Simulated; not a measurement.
# ZrTaC2 (R-3m): further runs

The runs below take ZrTaC2 through band structure, single point, equation of state, with LDA, r2SCAN.

Everything below comes from runs of the program. Logs are shortened: lines on timing, memory, paths and dates and some standing lists are left out, and cuts for length are marked.

## Step 1: The structure

The structure is trigonal, space group R-3m (No. 166). Conventional cell: a = 3.233 Å, b = 3.233 Å, c = 15.919 Å, α = 90.00°, β = 90.00°, γ = 120.00°. Ta (site symmetry -3m) is surrounded by 6 C at 2.25 Å. Zr (site symmetry -3m) has 6 C at 2.33 Å as nearest neighbours. Around C (site symmetry 3m) lie 3 Ta at 2.25 Å and 3 Zr at 2.33 Å.

The cell comes from a database or a generator and needn't be the stable form of this composition.

## Step 2: Band structure, LDA

File input.yaml:

```yaml
crystal:
  lattice:
    - [1.6162758821, 0.9331573156, 5.3064719008]
    - [-1.6162758821, 0.9331573156, 5.3064719008]
    - [0.0, -1.8663146312, 5.3064719008]
  atoms:
    - { symbol: Ta, position: [0.5, 0.5, 0.5] }
    - { symbol: Zr, position: [0.0, 0.0, 0.0] }
    - { symbol: C, position: [0.24527677, 0.24527677, 0.24527677] }
    - { symbol: C, position: [0.75472323, 0.75472323, 0.75472323] }
hamiltonian:
  xc: lda
  pseudopotentials: { kind: paw }
kpoints:
  mp_grid: { grid: [10, 10, 10] }
  band_path:
    path:
      - [[0.0, 0.0, 0.0], [0.5, 0.0, 0.0], [0.5, 0.1872827772, -0.1872827772]]
      - [[0.8127172228, 0.5, 0.1872827772], [0.5, 0.5, 0.5], [0.0, 0.0, 0.0], [0.3436413886, 0.0, -0.3436413886]]
      - [[0.6563586114, 0.3436413886, 0.0], [0.5, 0.5, 0.0], [0.6563586114, 0.6563586114, 0.1872827772], [0.5, 0.5, 0.5]]
      - [[0.5, 0.0, 0.0], [0.8127172228, 0.3436413886, 0.3436413886]]
    npoints: 14
scf:
  occupations: { method: fermi_dirac, width: 0.05 }
  n_extra_bands: 10
output:
  forces: true
  stress: true
  eigenvalues: true
  fatbands: true
```

Potentials or basis: built-in PAW.

Command:

```
> dft run input.yaml --threads 2 --pin off --max-ram 5632MiB --backend cpu --events-out ev --progress --plain --runs-dir out
```

The program printed:

```text
Warning: RAYON_NUM_THREADS=2 ignored (pool sized by the plan → 2); use --threads N
basis.fft_grid_basis auto: the FFT boxes are laid along the combinations [[1, 0, -1], [0, 1, -1], [0, 0, 1]] of the cell's own vectors, 3.233, 3.233 and 5.625 Å long. The dense box has 24×24×40 points. Along the cell's own vectors, as sized, it would have 40×40×40, 2.78 times as many. Of the 12 symmetry operations that the crystal satisfies within crystal.symmetry.tolerance (time reversal apart; of a slab, those that keep its plane) the dense box along the cell's own vectors carries 12, and the one as laid loses 8 of those. basis.fft_grid_basis: typed keeps the cell's own vectors: state it where this run's energies or levels are differenced outside the engine with another run's, or held beside a run that keeps those vectors.
scf.n_extra_bands = 10 over 17 filled bands (N_el = 33.0): the run solves 27 bands
Engine: dft, x86_64-unknown-linux-gnu
Pseudopotentials: kind: paw
Pseudopotential: Ta, paw, valence charge 13, recommended cutoff 420 eV (normal), Ta.paw
Pseudopotential: Zr, paw, valence charge 12, recommended cutoff 420 eV (normal), Zr.paw
Pseudopotential: C, paw, valence charge 4, recommended cutoff 420 eV (normal), C.paw
Functional definition: SPW92
  exchange = slater_x
  correlation = pw_c
Crystal: 4 atoms, lattice volume = 48.021 Å³
Basis set: ecut = 420 eV, 923 PW (Γ), FFT grids on a1−a3, a2−a3, a3
Bands: 27, of which v1, the nominal top of the filled ones, is band 17 counted from 1 (16 counted from 0)
Symmetry: 12 space group operations
Space group: R-3m (ITA 166), of the structure as read, at distance tolerance 3.6e-5 Å
k-points: 116 of 1000
Non-local potential: Ta, projectors of the file, l = 0: 3, l = 1: 2, l = 2: 2, l = 3: 1
Non-local potential: Zr, projectors of the file, l = 0: 3, l = 1: 2, l = 2: 2, l = 3: 2
Non-local potential: C, projectors of the file, l = 0: 2, l = 1: 2, l = 2: 1
PAW form: soft (Blöchl's): semilocal exchange-correlation on the pseudo side does not see the compensation charge
PAW frozen core: Ta, regenerated for the run's functional, and the local potential with it (the file was generated under x = pbe(κ = 0.804, μ = 0.2195149727645171), c = pbe(β = 0.06672455060314922))
PAW frozen core: Zr, regenerated for the run's functional, and the local potential with it (the file was generated under x = pbe(κ = 0.804, μ = 0.2195149727645171), c = pbe(β = 0.06672455060314922))
PAW frozen core: C, regenerated for the run's functional, and the local potential with it (the file was generated under x = pbe(κ = 0.804, μ = 0.2195149727645171), c = pbe(β = 0.06672455060314922))
PAW one-centre angular grid: Ta, 590 points (default); XC on 64 Gauss nodes
PAW one-centre angular grid: Zr, 590 points (default); XC on 64 Gauss nodes
PAW one-centre angular grid: C, 110 points (default); XC on 64 Gauss nodes
Initial density: superposition of atomic densities (neutral atoms: chi_scale 0, normalization atom), corrected by the library's trained network
Initial wavefunctions: pseudopotential atomic-orbital guess
Functional: x = slater, c = lda
SCF iter   1: F=—  HF=-14249.435645 eV  |F-HF|=—  |Δ(HF+E_count)|=         —  Δρ=7.60e-3  dr2=3.23e-2  ethr=1.77e-3  ⟨swp⟩=5.6  Hψ=13729  notcnv=0  defer=117
preconditioner: auto → Kerker (q_TF=auto, 2.563 Å⁻¹)  [metal: Δε(μ)=0.038 eV  Ē_g=10.189 eV  σ=0.050 eV  W_gap=0.18  n_scr=16 (ndim 8)  ℏωp=22.1 eV  f_vac=0.000  D(μ)=1.41/eV (n_scr^D=8)]
SCF iter   2: F=—  HF=-14249.430898 eV  |F-HF|=—  |Δ(HF+E_count)|=   4.75e-3  Δρ=4.48e-3  dr2=1.14e-2  ethr=9.78e-5  ⟨swp⟩=1.0  Hψ=4060  notcnv=0  defer=157
SCF iter   3: F=—  HF=-14249.428345 eV  |F-HF|=—  |Δ(HF+E_count)|=   2.55e-3  Δρ=5.21e-4  dr2=1.24e-4  ethr=3.46e-5  ⟨swp⟩=2.2  Hψ=3549  notcnv=0  defer=157
SCF iter   4: F=—  HF=-14249.428294 eV  |F-HF|=—  |Δ(HF+E_count)|=   5.10e-5  Δρ=9.47e-5  dr2=4.13e-6  ethr=3.76e-7  ⟨swp⟩=2.0  Hψ=3694  notcnv=0  defer=157
SCF iter   5: F=—  HF=-14249.428291 eV  |F-HF|=—  |Δ(HF+E_count)|=   3.20e-6  Δρ=2.64e-5  dr2=5.43e-7  ethr=1.25e-8  ⟨swp⟩=2.6  Hψ=4551  notcnv=0  defer=157
SCF iter   6: F=-14249.428291 eV  HF=-14249.428291 eV  |F-HF|=7.32e-9  |Δ(HF+E_count)|=   1.19e-7  Δρ=3.53e-6  dr2=1.05e-8  ethr=3.03e-10  ⟨swp⟩=8.8  Hψ=12329  notcnv=0
SCF 1 converged in 6 iterations: F = -14249.428291 eV  dr2 = 1.05e-8
NSCF: frozen V_eff on 130 k-points
SCF converged after 6 iterations
Free energy (F): -14249.428291 eV
Harris-Foulkes:  -14249.428291 eV  (|F-HF|=7.32e-9)
Internal energy: -14249.416970 eV  (E = F + TS)
E sigma→0 (E₀):  -14249.422630 eV
Entropy (-TS):   -0.011320 eV (-2.830 meV/atom)
Fermi energy:    17.107969 eV
--- Per-component energies (eV) ---
  E_band       = -128.110253
  E_kinetic    = 878.846627
  E_local      = -1181.129889  (includes V_loc(G=0)·N_el)
  E_nonlocal   = 156.656420
  E_hartree    = 374.725488
  E_xc         = -475.645942
  E_vxc        = -517.109354  (∫ρ·V_xc dr)
  E_paw        = -11179.949229  (= ΣΔE_a)
  E_vpaw       = -214.825214  (= ΣTr[D̂ρ^β])
  E_aug_tail   = 0.000200  (compensation charges beyond the density's cutoff)
  E_ewald      = -2823.675614
  E_core_change = 0.754969  (= ΣΔE_core)
  E_smearing   = -0.011320  (= −TS)
  E_closure    = 0.000000  (closes the sum)
  Σ components = -14249.428291   (vs F -14249.428291, Δ=0.00e0)
--- Forces (eV/Å), atoms counted from 1 ---
  atom   1  Ta    -0.00000000     0.00000000     0.00000000
  atom   2  Zr    -0.00000000     0.00000000    -0.00000000
  atom   3  C     -0.00000000     0.00000000    -0.05126083
  atom   4  C     -0.00000000    -0.00000000     0.05126083
  max |Σ_I F_I| component: 2.08e-17 eV/Å
--- Stress (GPa, compression-positive) ---
      -11.005842       0.000000       0.000000
        0.000000     -11.005842      -0.000000
        0.000000       0.000000     -11.122225
  P = ⅓ Tr σ = -11.0446 GPa (-110.446 kbar)
--- Band table (eV; the first three rows and the last of 116) ---
  k-point 0: bands = ["-51.2960", "-31.4129", "-17.8655", "-17.6535", "-17.6535", "-9.7142", "-9.1878", "-9.1878", "4.0205", "7.9752", "10.1556", "12.7280", "12.7280", "16.8009", "16.8009", "16.8062", "17.2598", "17.2723", "17.2723", "18.7483", "18.7483", "20.6239", "20.6239", "21.3299", "23.0045", "24.1244", "26.9348"]
  k-point 1: bands = ["-51.2940", "-31.4039", "-17.8576", "-17.6949", "-17.6629", "-9.7006", "-9.2727", "-9.2059", "4.2547", "7.7493", "10.4365", "12.8581", "12.8768", "15.5883", "16.0512", "16.1008", "16.8031", "17.8473", "18.0949", "19.2780", "19.9257", "20.5218", "20.6231", "21.1200", "23.8892", "24.5747", "26.3046"]
  k-point 2: bands = ["-51.2886", "-31.3800", "-17.8371", "-17.8017", "-17.6876", "-9.6646", "-9.4884", "-9.2528", "4.8889", "7.3100", "11.0912", "13.0777", "13.1874", "13.8008", "15.0663", "15.3216", "16.7862", "18.5968", "19.0989", "19.5532", "20.1426", "20.6947", "20.8856", "22.3565", "24.3352", "25.8352", "26.2201"]
  k-point 115: bands = ["-51.2960", "-31.4135", "-17.8542", "-17.6534", "-17.6534", "-9.7583", "-9.1886", "-9.1886", "5.0088", "6.1409", "12.7369", "13.4771", "13.4849", "13.4849", "14.7166", "14.7166", "17.8822", "17.8822", "18.8105", "18.9137", "19.0110", "19.0110", "23.0142", "23.0142", "23.4466", "23.4466", "25.5620"]
```

Run time: 6 s. Hardware: 2 threads of Intel Xeon 6975P-C (Granite Rapids), shared host; peak memory 0.45 GiB.

What came out:

* Free energy: -14249.4283 eV
* Pressure: -11.0 GPa
* Largest force: 0.051 eV/Å
* Band gap on the k mesh: none (metal or under the smearing width)

Forces on the atoms (eV/Å):
```
Ta   0.000  0.000  0.000
Zr   0.000  0.000  0.000
C    0.000  0.000 -0.051
C    0.000  0.000  0.051
```

Levels at the corners of the path, in eV from the Fermi level:
```csv
point,band 13,band 14,band 15,band 16,band 17,band 18,band 19,band 20,band 21,band 22
Γ,-4.38,-0.31,-0.31,-0.30,0.15,0.16,0.16,1.64,1.64,3.52
L,-3.79,-3.62,-3.31,-2.71,0.28,0.59,3.22,3.64,4.67,5.13
B1,-4.13,-3.42,-3.28,-3.28,0.89,1.65,2.82,3.77,4.24,4.33
B,-4.13,-3.42,-3.28,-3.28,0.89,1.65,2.82,3.77,4.24,4.33
Z,-3.62,-3.62,-2.39,-2.39,0.77,0.77,1.70,1.81,1.90,1.90
Γ,-4.38,-0.31,-0.31,-0.30,0.15,0.16,0.16,1.64,1.64,3.52
X,-4.13,-3.44,-3.40,-3.21,0.93,2.23,2.33,3.62,4.30,4.37
Q,-4.13,-3.44,-3.40,-3.21,0.93,2.23,2.33,3.62,4.30,4.37
F,-4.31,-3.36,-3.18,-0.94,-0.90,2.94,3.27,3.64,3.91,4.97
P1,-4.19,-3.65,-3.19,-1.22,-0.91,2.88,2.94,3.72,3.86,4.92
Z,-3.62,-3.62,-2.39,-2.39,0.77,0.77,1.70,1.81,1.90,1.90
L,-3.79,-3.62,-3.31,-2.71,0.28,0.59,3.22,3.64,4.67,5.13
P,-4.19,-3.65,-3.19,-1.22,-0.91,2.88,2.94,3.72,3.86,4.92
```

Caveat: spin-orbit coupling is left out, which moves the levels of the heavy elements; the PAW data sets come from PBE, with cores solved anew for the run's functional, which leaves a small shift of forces and pressure.

## Step 3: Single point, LDA, 11.28 Å³/atom (volume scaled by 0.94)

File input.yaml:

```yaml
crystal:
  lattice:
    - [1.583281402, 0.9141079436, 5.1981461603]
    - [-1.583281402, 0.9141079436, 5.1981461603]
    - [0.0, -1.8282158872, 5.1981461603]
  atoms:
    - { symbol: Ta, position: [0.5, 0.5, 0.5] }
    - { symbol: Zr, position: [0.0, 0.0, 0.0] }
    - { symbol: C, position: [0.24527677, 0.24527677, 0.24527677] }
    - { symbol: C, position: [0.75472323, 0.75472323, 0.75472323] }
hamiltonian:
  xc: lda
  pseudopotentials: { kind: paw }
kpoints:
  mp_grid: { grid: [10, 10, 10] }
scf:
  occupations: { method: fermi_dirac, width: 0.05 }
output:
  forces: true
  stress: true
  eigenvalues: true
```

Potentials or basis: built-in PAW.

Command:

```
> dft run input.yaml --threads 2 --pin off --max-ram 5632MiB --backend cpu --events-out ev --progress --plain --runs-dir out
```

It took 2.8 s on 2 threads of Intel Xeon 6975P-C (Granite Rapids), shared host; peak memory 0.42 GiB.

Results (log left out):

| Item | Value |
| --- | --- |
| Free energy | -14249.4730 eV |
| Pressure | 7.0 GPa |
| Largest force | 0.064 eV/Å |
| Band gap on the k mesh | none (metal or under the smearing width) |

Caveat: the pressure holds a Pulay correction of +0.3 GPa for the finite cutoff; the PAW data sets come from PBE, with cores solved anew for the run's functional, which leaves a small shift of forces and pressure.

## Step 4: Single point, LDA, 11.52 Å³/atom (volume scaled by 0.96)

input.yaml, as its differences from that of step 3:

```diff
@@ -2,5 +2,5 @@
   lattice:
-    - [1.583281402, 0.9141079436, 5.1981461603]
-    - [-1.583281402, 0.9141079436, 5.1981461603]
-    - [0.0, -1.8282158872, 5.1981461603]
+    - [1.5944316384, 0.9205455356, 5.2347540295]
+    - [-1.5944316384, 0.9205455356, 5.2347540295]
+    - [0.0, -1.8410910712, 5.2347540295]
   atoms:
@@ -21 +21,5 @@
   eigenvalues: true
+  write_density: true
+  write_potential: true
+  elf: true
+  volumetric_format: npy
```

Command:

```
> dft run input.yaml --threads 2 --pin off --max-ram 5632MiB --backend cpu --events-out ev --progress --plain --runs-dir out
```

Run time: 3.8 s. Hardware: 2 threads of Intel Xeon 6975P-C (Granite Rapids), shared host; peak memory 0.43 GiB.

Results (log left out):

| Property | Result |
| --- | --- |
| Free energy | -14249.4948 eV |
| Pressure | 0.4 GPa |
| Largest force | 0.023 eV/Å |
| Band gap on the k mesh | none (metal or under the smearing width) |

Caveat: the pressure holds a Pulay correction of +0.3 GPa for the finite cutoff; the PAW data sets come from PBE, with cores solved anew for the run's functional, which leaves a small shift of forces and pressure.

## Step 5: Single point, LDA, 11.77 Å³/atom (volume scaled by 0.98)

input.yaml, as its differences from that of step 4:

```diff
@@ -2,5 +2,5 @@
   lattice:
-    - [1.5944316384, 0.9205455356, 5.2347540295]
-    - [-1.5944316384, 0.9205455356, 5.2347540295]
-    - [0.0, -1.8410910712, 5.2347540295]
+    - [1.6054280661, 0.9268943261, 5.2708569223]
+    - [-1.6054280661, 0.9268943261, 5.2708569223]
+    - [0.0, -1.8537886522, 5.2708569223]
   atoms:
```

Command:

```
> dft run input.yaml --threads 2 --pin off --max-ram 5632MiB --backend cpu --events-out ev --progress --plain --runs-dir out
```

Wall time 3.8 s (2 threads of Intel Xeon 6975P-C (Granite Rapids), shared host); peak memory 0.44 GiB.

The run converged. Its results:

- Free energy: -14249.4786 eV
- Pressure: -5.6 GPa
- Largest force: 0.016 eV/Å
- Band gap on the k mesh: none (metal or under the smearing width)

Caveat: the PAW data sets come from PBE, with cores solved anew for the run's functional, which leaves a small shift of forces and pressure.

## Step 6: Single point, LDA, 12.01 Å³/atom

input.yaml, as its differences from that of step 5:

```diff
@@ -2,5 +2,5 @@
   lattice:
-    - [1.6054280661, 0.9268943261, 5.2708569223]
-    - [-1.6054280661, 0.9268943261, 5.2708569223]
-    - [0.0, -1.8537886522, 5.2708569223]
+    - [1.6162758821, 0.9331573156, 5.3064719008]
+    - [-1.6162758821, 0.9331573156, 5.3064719008]
+    - [0.0, -1.8663146312, 5.3064719008]
   atoms:
```

Potentials or basis: built-in PAW.

Command:

```
> dft run input.yaml --threads 2 --pin off --max-ram 5632MiB --backend cpu --events-out ev --progress --plain --runs-dir out
```

Run time: 3.8 s. Hardware: 2 threads of Intel Xeon 6975P-C (Granite Rapids), shared host; peak memory 0.44 GiB.

Results (log left out):

- Free energy: -14249.4283 eV
- Pressure: -11.0 GPa
- Largest force: 0.051 eV/Å
- Band gap on the k mesh: none (metal or under the smearing width)

Caveat: the PAW data sets come from PBE, with cores solved anew for the run's functional, which leaves a small shift of forces and pressure.

## Step 7: Single point, LDA, 12.25 Å³/atom (volume scaled by 1.02)

input.yaml, as its differences from that of step 6:

```diff
@@ -2,5 +2,5 @@
   lattice:
-    - [1.6162758821, 0.9331573156, 5.3064719008]
-    - [-1.6162758821, 0.9331573156, 5.3064719008]
-    - [0.0, -1.8663146312, 5.3064719008]
+    - [1.6269800078, 0.9393373455, 5.341615123]
+    - [-1.6269800078, 0.9393373455, 5.341615123]
+    - [0.0, -1.878674691, 5.341615123]
   atoms:
@@ -21,5 +21 @@
   eigenvalues: true
-  write_density: true
-  write_potential: true
-  elf: true
-  volumetric_format: npy
```

Command:

```
> dft run input.yaml --threads 2 --pin off --max-ram 5632MiB --backend cpu --events-out ev --progress --plain --runs-dir out
```

Wall time 3.1 s (2 threads of Intel Xeon 6975P-C (Granite Rapids), shared host); peak memory 0.43 GiB.

The run converged. Its results:

- Free energy: -14249.3473 eV
- Pressure: -15.9 GPa
- Largest force: 0.084 eV/Å
- Band gap on the k mesh: none (metal or under the smearing width)

Caveat: the PAW data sets come from PBE, with cores solved anew for the run's functional, which leaves a small shift of forces and pressure.

## Step 8: Single point, LDA, 12.49 Å³/atom (volume scaled by 1.04)

input.yaml, as its differences from that of step 7:

```diff
@@ -2,5 +2,5 @@
   lattice:
-    - [1.6269800078, 0.9393373455, 5.341615123]
-    - [-1.6269800078, 0.9393373455, 5.341615123]
-    - [0.0, -1.878674691, 5.341615123]
+    - [1.6375451091, 0.9454371095, 5.3763019074]
+    - [-1.6375451091, 0.9454371095, 5.3763019074]
+    - [0.0, -1.8908742191, 5.3763019074]
   atoms:
```

Command:

```
> dft run input.yaml --threads 2 --pin off --max-ram 5632MiB --backend cpu --events-out ev --progress --plain --runs-dir out
```

Wall time 2.8 s (2 threads of Intel Xeon 6975P-C (Granite Rapids), shared host); peak memory 0.44 GiB.

The run converged. Its results:

```yaml
Free_energy: -14249.2388 eV
Pressure: -20.2 GPa
Largest_force: 0.115 eV/Å
Band_gap_on_the_k_mesh: none (metal or under the smearing width)
```

Caveat: the PAW data sets come from PBE, with cores solved anew for the run's functional, which leaves a small shift of forces and pressure.

## Step 9: Single point, LDA, 12.73 Å³/atom (volume scaled by 1.06)

input.yaml, as its differences from that of step 8:

```diff
@@ -2,5 +2,5 @@
   lattice:
-    - [1.6375451091, 0.9454371095, 5.3763019074]
-    - [-1.6375451091, 0.9454371095, 5.3763019074]
-    - [0.0, -1.8908742191, 5.3763019074]
+    - [1.647975614, 0.9514591643, 5.4105467919]
+    - [-1.647975614, 0.9514591643, 5.4105467919]
+    - [0.0, -1.9029183286, 5.4105467919]
   atoms:
```

Potentials or basis: built-in PAW.

Command:

```
> dft run input.yaml --threads 2 --pin off --max-ram 5632MiB --backend cpu --events-out ev --progress --plain --runs-dir out
```

Run time: 2.9 s. Hardware: 2 threads of Intel Xeon 6975P-C (Granite Rapids), shared host; peak memory 0.45 GiB.

Results (log left out):

```yaml
Free_energy: -14249.1054 eV
Pressure: -24.2 GPa
Largest_force: 0.143 eV/Å
Band_gap_on_the_k_mesh: none (metal or under the smearing width)
```

Caveat: the PAW data sets come from PBE, with cores solved anew for the run's functional, which leaves a small shift of forces and pressure.

## Step 10: Equation of state, LDA

This step only gathers the single runs of the series.

What came out:

| Quantity | Value |
| --- | --- |
| Equilibrium volume | 11.54 Å³/atom |
| Bulk modulus at fixed shape and positions | 302 GPa |
| Pressure derivative of the bulk modulus | 4.2 |

Energy against volume, from the lowest point:
```tsv
volume (Å³/atom)	energy (meV/atom)
11.285	5.45
11.525	0.00
11.765	4.04
12.005	16.63
12.245	36.87
12.485	64.01
12.725	97.34
```

Caveat: the cell was scaled at fixed shape and fractional positions, which overstates the stiffness of a crystal with free parameters, most of all of layers and chains.

[end of part 1 of 2]
